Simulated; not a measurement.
# AlRu(100) (Pm-3m bulk, slab 9 Å thick) with one Li in place of Ru in a 2 × 2 cell: simulated STM

The task: relax AlRu(100) (Pm-3m bulk, slab 9 Å thick) with one Li in place of Ru in a 2 × 2 cell and compute the vacuum tail of its states by energy, as an STM tip samples it.

Computed with an electronic-structure code (DFT PBE, scalar-relativistic, plane waves, PAW, unless a step's input says otherwise).

## Step 1: The starting structure

The structure is tetragonal, space group P4mm (No. 99). The conventional cell has a = 5.983 Å, b = 5.983 Å, c = 25.975 Å, α = 90.00°, β = 90.00°, γ = 90.00°. Ru (site symmetry 4mm) has 4 Al at 2.59 Å in its first shell of neighbours. Ru (site symmetry 2mm) is surrounded by 4 Al at 2.59 Å. Al (site symmetry m) has 8 Ru at 2.59 Å in its first shell of neighbours. Around Ru (site symmetry 4mm) lie 8 Al at 2.59 Å. Ru (site symmetry 2mm) has 8 Al at 2.59 Å in its first shell of neighbours. Only part of the 15 independent sites is listed.

Structure file:

```cif
data_structure
_symmetry_space_group_name_H-M 'P4mm'
_symmetry_Int_Tables_number 99
_cell_length_a 5.9832
_cell_length_b 5.9832
_cell_length_c 25.9748
_cell_angle_alpha 90.000
_cell_angle_beta 90.000
_cell_angle_gamma 90.000
_cell_volume 929.86
loop_
_atom_site_label
_atom_site_type_symbol
_atom_site_symmetry_multiplicity
_atom_site_Wyckoff_symbol
_atom_site_fract_x
_atom_site_fract_y
_atom_site_fract_z
_atom_site_occupancy
Ru1 Ru 1 a 0.00000 0.00000 0.32724 1
Ru2 Ru 2 c 0.00000 0.50000 0.32724 1
Ru3 Ru 1 b 0.50000 0.50000 0.32724 1
Al1 Al 4 d 0.75000 0.75000 0.38483 1
Ru4 Ru 1 a 0.00000 0.00000 0.44241 1
Ru5 Ru 2 c 0.00000 0.50000 0.44241 1
Ru6 Ru 1 b 0.50000 0.50000 0.44241 1
Al2 Al 4 d 0.75000 0.75000 0.50000 1
Ru7 Ru 1 a 0.00000 0.00000 0.55759 1
Ru8 Ru 2 c 0.00000 0.50000 0.55759 1
Ru9 Ru 1 b 0.50000 0.50000 0.55759 1
Al3 Al 4 d 0.75000 0.75000 0.61517 1
Ru10 Ru 1 a 0.00000 0.00000 0.67276 1
Ru11 Ru 2 c 0.00000 0.50000 0.67276 1
Li1 Li 1 b 0.50000 0.50000 0.67276 1
```

Slab cut from the bulk at the bulk's listed lattice constants, lower half held.

## Step 2: Relaxing the atoms

Contents of input.yaml:

```yaml
crystal:
  lattice:
    - [5.9832, 0.0, 0.0]
    - [0.0, 5.9832, 0.0]
    - [0.0, 0.0, 25.9747997349]
  atoms:
    - { symbol: Ru, position: [0.25, 0.25, 0.3272402516] }
    - { symbol: Ru, position: [0.25, 0.75, 0.3272402516] }
    - { symbol: Ru, position: [0.75, 0.25, 0.3272402516] }
    - { symbol: Ru, position: [0.75, 0.75, 0.3272402516] }
    - { symbol: Al, position: [0.0, 0.0, 0.3848268309] }
    - { symbol: Al, position: [0.0, 0.5, 0.3848268309] }
    - { symbol: Al, position: [0.5, 0.0, 0.3848268309] }
    - { symbol: Al, position: [0.5, 0.5, 0.3848268309] }
    - { symbol: Ru, position: [0.25, 0.25, 0.4424134207] }
    - { symbol: Ru, position: [0.25, 0.75, 0.4424134207] }
    - { symbol: Ru, position: [0.75, 0.25, 0.4424134207] }
    - { symbol: Ru, position: [0.75, 0.75, 0.4424134207] }
    - { symbol: Al, position: [0.0, 0.0, 0.5] }
    - { symbol: Al, position: [0.0, 0.5, 0.5] }
    - { symbol: Al, position: [0.5, 0.0, 0.5] }
    - { symbol: Al, position: [0.5, 0.5, 0.5] }
    - { symbol: Ru, position: [0.25, 0.25, 0.5575865793] }
    - { symbol: Ru, position: [0.25, 0.75, 0.5575865793] }
    - { symbol: Ru, position: [0.75, 0.25, 0.5575865793] }
    - { symbol: Ru, position: [0.75, 0.75, 0.5575865793] }
    - { symbol: Al, position: [0.0, 0.0, 0.6151731691] }
    - { symbol: Al, position: [0.0, 0.5, 0.6151731691] }
    - { symbol: Al, position: [0.5, 0.0, 0.6151731691] }
    - { symbol: Al, position: [0.5, 0.5, 0.6151731691] }
    - { symbol: Ru, position: [0.25, 0.25, 0.6727597484] }
    - { symbol: Ru, position: [0.25, 0.75, 0.6727597484] }
    - { symbol: Ru, position: [0.75, 0.25, 0.6727597484] }
    - { symbol: Li, position: [0.75, 0.75, 0.6727597484] }
basis:
  ecutwfc: 420.0
  fft_grid_basis: typed
kpoints:
  mp_grid: { grid: [5, 5, 1] }
hamiltonian:
  xc: pbe
  pseudopotentials: { kind: paw }
scf:
  occupations: { method: gaussian, width: 0.1 }
output:
  forces: true
  eigenvalues: true
efield:
  axis: 3
  dipole_correction: true
  ramp_width: 0.04
relax:
  adjacent_minimum: "off"
  f_tol: 0.04
  max_steps: 40
  constraints: [{ sites: [0, 1, 2, 3, 4, 5, 6, 7, 8, 9, 10, 11] }]
```

The run is started by

```
$ dft run input.yaml --threads 4 --pin off --max-ram 8847MiB --backend cpu --events-out ev --progress --plain --runs-dir out
```

Output:

```text
Warning: RAYON_NUM_THREADS=4 ignored (pool sized by the plan → 4); use --threads N
Engine: dft, aarch64-unknown-linux-gnu
Pseudopotentials: kind: paw
Pseudopotential: Ru, paw, valence charge 16, recommended cutoff 420 eV (normal), Ru.paw
Pseudopotential: Al, paw, valence charge 3, recommended cutoff 420 eV (normal), Al.paw
Pseudopotential: Li, paw, valence charge 3, recommended cutoff 420 eV (normal), Li.paw
Functional definition: PBE
  parameter kappa = 0.804
  parameter beta = 0.06672455060314922
  exchange = pbe_x(kappa = kappa, mu = beta*pi^2/3)
  correlation = pbe_c(beta = beta)
Crystal: 28 atoms, lattice volume = 929.864 Å³
Basis set: ecut = 420 eV, 18063 PW (Γ), exchange–correlation on 80×80×360 points (8 copies of the dense FFT grid, shifted against one another)
Bands: 168, of which v1, the nominal top of the filled ones, is band 140 counted from 1 (139 counted from 0)
Symmetry: 8 space group operations
Space group: P4mm (ITA 99), of the structure as read, at distance tolerance 9.8e-5 Å
k-points: 6 of 25
Non-local potential: Ru, projectors of the file, l = 0: 3, l = 1: 2, l = 2: 2, l = 3: 1
Non-local potential: Al, projectors of the file, l = 0: 2, l = 1: 2, l = 2: 1
Non-local potential: Li, projectors of the file, l = 0: 3, l = 1: 2, l = 2: 1
PAW form: soft (Blöchl's): semilocal exchange-correlation on the pseudo side does not see the compensation charge
PAW one-centre angular grid: Ru, 590 points (default); XC on 64 Gauss nodes
PAW one-centre angular grid: Al, 110 points (default); XC on 64 Gauss nodes
PAW one-centre angular grid: Li, 110 points (default); XC on 64 Gauss nodes
Initial density: superposition of atomic densities (neutral atoms: chi_scale 0, normalization atom), corrected by the library's trained network
Initial wavefunctions: pseudopotential atomic-orbital guess
Functional: x = pbe(κ = 0.804, μ = 0.2195149727645171), c = pbe(β = 0.06672455060314922)
SCF iter   1: F=—  HF=-94836.237755 eV  |F-HF|=—  |Δ(HF+E_count)|=         —  Δρ=8.43e-3  dr2=4.87e0  ethr=1.77e-3  p=0.038 e·Å  D=7.36e-3 V/Å  ΔV_dip=-0.19 eV  dr2_dipole=4.23e-1  V_vac-E_F(+/−)=4.08/4.27 eV  ⟨swp⟩=8.7  Hψ=4381  notcnv=0  defer=10
efield: sawtooth ramp at fractional position 0.9800 (placed from the atoms, in the widest stretch of the axis that holds none; the zero of the levels goes with the place), width 0.0400; the density the first Hamiltonian is built on has a dipole p = 0.038 e·Å; the dipole correction subtracts the counter field D = 7.36e-3 V/Å, which shifts the + side's vacuum level by -0.19 eV against the − side's; the planar-averaged density in the ramp window peaks in size at 5.5e-5 e/Å³
preconditioner: auto → LDOS  [metal: Δε(μ)=0.011 eV  Ē_g=4.597 eV  σ=0.100 eV  W_gap=0.06  n_scr=166 (ndim 8)  ℏωp=15.3 eV  f_vac=0.523  D(μ)=30.53/eV (n_scr^D=240)  β→1.0]
SCF iter   2: F=—  HF=-94836.171315 eV  |F-HF|=—  |Δ(HF+E_count)|=   6.64e-2  Δρ=3.78e-3  dr2=2.32e-1  ethr=1.75e-3  p=0.057 e·Å  D=1.11e-2 V/Å  ΔV_dip=-0.29 eV  dr2_dipole=2.54e-5  V_vac-E_F(+/−)=4.10/4.39 eV  ⟨swp⟩=2.0  Hψ=1215  notcnv=0  defer=50
SCF iter   3: F=—  HF=-94836.165661 eV  |F-HF|=—  |Δ(HF+E_count)|=   5.65e-3  Δρ=1.18e-3  dr2=2.38e-2  ethr=8.32e-5  p=0.043 e·Å  D=8.41e-3 V/Å  ΔV_dip=-0.22 eV  dr2_dipole=4.89e-5  V_vac-E_F(+/−)=4.10/4.32 eV  ⟨swp⟩=2.0  Hψ=1393  notcnv=0  defer=89
SCF iter   4: F=—  HF=-94836.162333 eV  |F-HF|=—  |Δ(HF+E_count)|=   3.33e-3  Δρ=3.85e-4  dr2=3.16e-3  ethr=8.55e-6  p=0.046 e·Å  D=8.99e-3 V/Å  ΔV_dip=-0.23 eV  dr2_dipole=6.41e-4  V_vac-E_F(+/−)=4.11/4.34 eV  ⟨swp⟩=2.2  Hψ=1381  notcnv=0  defer=64
SCF iter   5: F=—  HF=-94836.162354 eV  |F-HF|=—  |Δ(HF+E_count)|=   2.08e-5  Δρ=1.60e-4  dr2=5.93e-4  ethr=1.13e-6  p=0.046 e·Å  D=8.88e-3 V/Å  ΔV_dip=-0.23 eV  dr2_dipole=1.60e-6  V_vac-E_F(+/−)=4.11/4.35 eV  ⟨swp⟩=2.2  Hψ=1397  notcnv=0  defer=43
SCF iter   6: F=—  HF=-94836.162378 eV  |F-HF|=—  |Δ(HF+E_count)|=   2.34e-5  Δρ=7.99e-5  dr2=1.07e-4  ethr=2.12e-7  p=0.045 e·Å  D=8.81e-3 V/Å  ΔV_dip=-0.23 eV  dr2_dipole=4.75e-6  V_vac-E_F(+/−)=4.12/4.35 eV  ⟨swp⟩=2.0  Hψ=1330  notcnv=0  defer=43
SCF iter   7: F=-94836.162391 eV  HF=-94836.162393 eV  |F-HF|=2.15e-6  |Δ(HF+E_count)|=   1.58e-5  Δρ=3.52e-5  dr2=1.81e-5  ethr=1.43e-8  p=0.045 e·Å  D=8.79e-3 V/Å  ΔV_dip=-0.23 eV  dr2_dipole=3.49e-7  V_vac-E_F(+/−)=4.12/4.35 eV  ⟨swp⟩=18.3  Hψ=5386  notcnv=0
SCF 1 converged in 7 iterations: F = -94836.162391 eV  dr2 = 1.81e-5
relax step   1: F+E_penalty+E_count = -94836.16239129 eV  Δ(F+E_penalty+E_count) = +0.000e0 eV  max|allowed force component| = 1.027e0 eV/Å  Δτ_max = 0.0000 Å  (7 SCF iters, dr2 threshold 4.00e-5 eV, accepted)
[... 13 lines left out ...]
relax step   2: F+E_penalty+E_count = -94836.40894253 eV  Δ(F+E_penalty+E_count) = -2.466e-1 eV  max|allowed force component| = 4.812e-1 eV/Å  Δτ_max = 0.1970 Å  (7 SCF iters, dr2 threshold 6.60e-5 eV, accepted)
[... 9 lines left out ...]
relax step   3: F+E_penalty+E_count = -94836.47455100 eV  Δ(F+E_penalty+E_count) = -6.561e-2 eV  max|allowed force component| = 1.077e-1 eV/Å  Δτ_max = 0.1906 Å  (6 SCF iters, dr2 threshold 1.45e-5 eV, accepted)
[... 11 lines left out ...]
relax step   4: F+E_penalty+E_count = -94836.48271383 eV  Δ(F+E_penalty+E_count) = -8.163e-3 eV  max|allowed force component| = 2.316e-2 eV/Å  Δτ_max = 0.0877 Å  (8 SCF iters, accepted)
SCF converged after 8 iterations
Free energy (F): -94836.482714 eV
Harris-Foulkes:  -94836.482714 eV  (|F-HF|=9.49e-8)
Internal energy: -94836.336763 eV  (E = F + TS)
E sigma→0 (E₀):  -94836.409738 eV
Entropy (-TS):   -0.145951 eV (-5.213 meV/atom)
Fermi energy:    4.201709 eV
Dipole field:    D = 0.017691 V/Å  (p = 0.090911 e·Å, saw-weighted, corrected)
Work function:   Φ+ = 3.8939 eV   Φ− = 4.3534 eV
Levels:          The Fermi level and band energies are counted from a zero that moves with the ramp; work functions are not
--- Per-component energies (eV) ---
  E_band       = -5238.886204
  E_kinetic    = 8063.323051
  E_local      = -310661.131397  (includes V_loc(G=0)·N_el)
  E_nonlocal   = 5269.010007
  E_hartree    = 149724.574953
  E_xc         = -3347.217202
  E_vxc        = -3949.765862  (∫ρ·V_xc dr)
  E_paw        = -57560.165270  (= ΣΔE_a)
  E_vpaw       = -3410.495074  (= ΣTr[D̂ρ^β])
  E_aug_tail   = -0.002636  (compensation charges beyond the density's cutoff)
  E_efield     = 0.000804  (sawtooth field / dipole correction)
  E_vefield    = 1.089585  (∫n·V_field dr)
  E_ewald      = 113675.270927
  E_smearing   = -0.145951  (= −TS)
  E_closure    = 0.000000  (closes the sum)
  Σ components = -94836.482714   (vs F -94836.482714, Δ=0.00e0)
--- Forces (eV/Å), atoms counted from 1 ---
  atom   1  Ru    -0.00000000     0.00000000     0.48594486
  atom   2  Ru     0.00000000     0.00000000     0.51729970
  atom   3  Ru     0.00000000     0.00000000     0.51729970
  atom   4  Ru    -0.00000000     0.00000000     0.72293185
  atom   5  Al     0.02610091     0.02610091    -0.31551147
  atom   6  Al     0.02610091    -0.02610091    -0.31551147
  atom   7  Al    -0.02610091     0.02610091    -0.31551147
  atom   8  Al    -0.02610091    -0.02610091    -0.31551147
  atom   9  Ru     0.00000000     0.00000000    -0.13925962
  atom  10  Ru    -0.00000000     0.00000000    -0.27264740
  atom  11  Ru     0.00000000     0.00000000    -0.27264740
  atom  12  Ru    -0.00000000     0.00000000    -0.28459196
  atom  13  Al     0.01024307     0.01024307     0.00033554
  atom  14  Al     0.01024307    -0.01024307     0.00033554
  atom  15  Al    -0.01024307     0.01024307     0.00033554
  atom  16  Al    -0.01024307    -0.01024307     0.00033554
  atom  17  Ru     0.00000000     0.00000000     0.01568777
  atom  18  Ru     0.00000000     0.00000000    -0.00313680
  atom  19  Ru    -0.00000000     0.00000000    -0.00313680
  atom  20  Ru    -0.00000000     0.00000000    -0.01989261
  atom  21  Al    -0.02315746    -0.02315746    -0.00256636
  atom  22  Al    -0.02315746     0.02315746    -0.00256636
  atom  23  Al     0.02315746    -0.02315746    -0.00256636
  atom  24  Al     0.02315746     0.02315746    -0.00256636
  atom  25  Ru     0.00000000     0.00000000     0.00581168
  atom  26  Ru    -0.00000000     0.00000000     0.00360116
  atom  27  Ru     0.00000000     0.00000000     0.00360116
  atom  28  Li     0.00000000     0.00000000    -0.00606243
  max |Σ_I F_I| component: 1.66e-4 eV/Å
--- Band table (eV; the first three rows and the last of 6) ---
  k-point 0: bands = ["-67.7156", "-67.6916", "-67.6651", "-67.6595", "-67.6524", "-67.6503", "-67.6434", "-67.6101", "-67.5964", "-67.5723", "-67.5706", "-67.5447", "-67.5217", "-67.2880", "-67.2878", "-42.2343", "-37.8610", "-37.8355", "-37.8318", "-37.8318", "-37.8121", "-37.8121", "-37.8017", "-37.7951", "-37.7856", "-37.7856", "-37.7472", "-37.7457", "-37.7457", "-37.7055", "-37.7033", "-37.7026", "-37.7026", "-37.6703", "-37.6703", "-37.6597", "-37.6511", "-37.6511", "-37.6264", "-37.6264", "-37.6195", "-37.6080", "-37.6080", "-37.5986", "-37.5957", "-37.5868", "-37.5868", "-37.5647", "-37.5606", "-37.5257", "-37.5257", "-37.5106", "-37.5106", "-37.4820", "-37.4820", "-37.3902", "-37.3900", "-37.3768", "-37.3768", "-37.2029", "-37.2029", "-5.1261", "-4.0869", "-2.5303", "-1.7334", "-1.7334", "-1.6339", "-1.4151", "-1.4151", "-1.2999", "-1.2996", "-1.2468", "-1.2468", "-1.0059", "-0.9982", "-0.3150", "-0.3092", "-0.2033", "-0.2033", "0.3874", "0.4568", "0.5823", "0.5823", "0.7255", "0.8233", "0.9647", "0.9759", "1.0685", "1.1133", "1.3043", "1.4070", "1.4451", "1.4777", "1.5761", "1.6127", "1.6871", "1.7039", "1.7039", "2.0083", "2.3062", "2.4976", "2.5416", "2.5416", "2.5794", "2.6268", "2.6268", "2.6393", "2.6486", "2.7287", "2.7287", "2.8489", "2.8669", "2.9420", "2.9420", "3.1435", "3.1435", "3.2212", "3.2212", "3.4390", "3.4682", "3.4713", "3.4793", "3.4793", "3.5440", "3.6878", "3.7950", "3.7950", "3.9597", "3.9597", "4.0799", "4.1367", "4.1927", "4.1927", "4.2084", "4.2084", "4.2979", "4.3838", "4.3838", "4.4043", "4.5290", "4.5527", "4.5527", "4.6184", "4.6184", "4.6821", "4.8443", "5.2381", "5.2934", "5.4619", "5.6080", "5.7031", "5.7505", "5.9097", "6.2200", "6.2261", "6.2264", "6.2264", "6.4036", "6.4048", "6.7966", "7.4271", "7.4724", "7.8748", "7.9952", "7.9952", "8.1518", "8.3687", "8.5429"]
[... 3 lines left out ...]
--- Relaxed structure (4 steps of the walk, 4 accepted, 0 SCFs on fresh bases) ---
  F+E_penalty+E_count = -94836.48271383 eV   max|allowed force component| = 2.316e-2 eV/Å
  atoms:
    - { symbol: Ru, position: [0.25, 0.25, 0.3272402516] }
    - { symbol: Ru, position: [0.25, 0.7500000000000001, 0.3272402516] }
    - { symbol: Ru, position: [0.7500000000000001, 0.25, 0.3272402516] }
    - { symbol: Ru, position: [0.7500000000000001, 0.7500000000000001, 0.3272402516] }
    - { symbol: Al, position: [0.0, 0.0, 0.38482683089999997] }
    - { symbol: Al, position: [0.0, 0.5, 0.38482683089999997] }
    - { symbol: Al, position: [0.5, 0.0, 0.38482683089999997] }
    - { symbol: Al, position: [0.5, 0.5, 0.38482683089999997] }
    - { symbol: Ru, position: [0.25, 0.25, 0.4424134207] }
    - { symbol: Ru, position: [0.25, 0.7500000000000001, 0.4424134207] }
    - { symbol: Ru, position: [0.7500000000000001, 0.25, 0.4424134207] }
    - { symbol: Ru, position: [0.7500000000000001, 0.7500000000000001, 0.4424134207] }
    - { symbol: Al, position: [0.0016249512257415662, 0.0016249512257415658, 0.5000393581043203] }
    - { symbol: Al, position: [0.0016249512257415662, 0.4983750487742585, 0.5000393581043203] }
    - { symbol: Al, position: [0.4983750487742585, 0.0016249512257415658, 0.5000393581043203] }
    - { symbol: Al, position: [0.4983750487742585, 0.4983750487742585, 0.5000393581043203] }
    - { symbol: Ru, position: [0.25, 0.25, 0.5581020835830415] }
    - { symbol: Ru, position: [0.25, 0.7500000000000001, 0.557462114148609] }
    - { symbol: Ru, position: [0.7500000000000001, 0.25, 0.557462114148609] }
    - { symbol: Ru, position: [0.7500000000000001, 0.7500000000000001, 0.5567622912422414] }
    - { symbol: Al, position: [-0.002511229160632217, -0.002511229160632217, 0.6155556345018542] }
    - { symbol: Al, position: [-0.0025112291606322165, 0.5025112291606323, 0.6155556345018542] }
    - { symbol: Al, position: [0.5025112291606323, -0.0025112291606322165, 0.6155556345018542] }
    - { symbol: Al, position: [0.5025112291606323, 0.5025112291606323, 0.6155556345018542] }
    - { symbol: Ru, position: [0.25, 0.25, 0.6689259242573291] }
    - { symbol: Ru, position: [0.25, 0.7500000000000001, 0.6692779134452452] }
    - { symbol: Ru, position: [0.7500000000000001, 0.25, 0.6692779134452452] }
    - { symbol: Li, position: [0.7500000000000001, 0.7500000000000001, 0.6910578791269677] }
```

Run time: 2 min. Hardware: 4 threads of Arm Neoverse V2, shared host; peak memory 3.1 GiB.

Relaxation path:

| step | energy from step 1 (eV/cell) | largest force component (eV/Å) |
| --- | --- | --- |
| 1 | 0.0000 | 1.0273 |
| 2 | -0.2466 | 0.4812 |
| 3 | -0.3122 | 0.1077 |
| 4 | -0.3203 | 0.0232 |

Step 1 is the start.

The cell repeats along c, and a dipole correction in the vacuum removes the field between the copies.

Atoms 1, 2, 3, 4, 5, 6, 7, 8, 9, 10, 11, 12 (counted from 1; the input counts from 0) are held at their places.

Read from this run: work function 3.89 eV (top face), 4.35 eV (bottom face); dipole along +c 0.091 e·Å per cell.

(Part 1 of 2 ends here.)
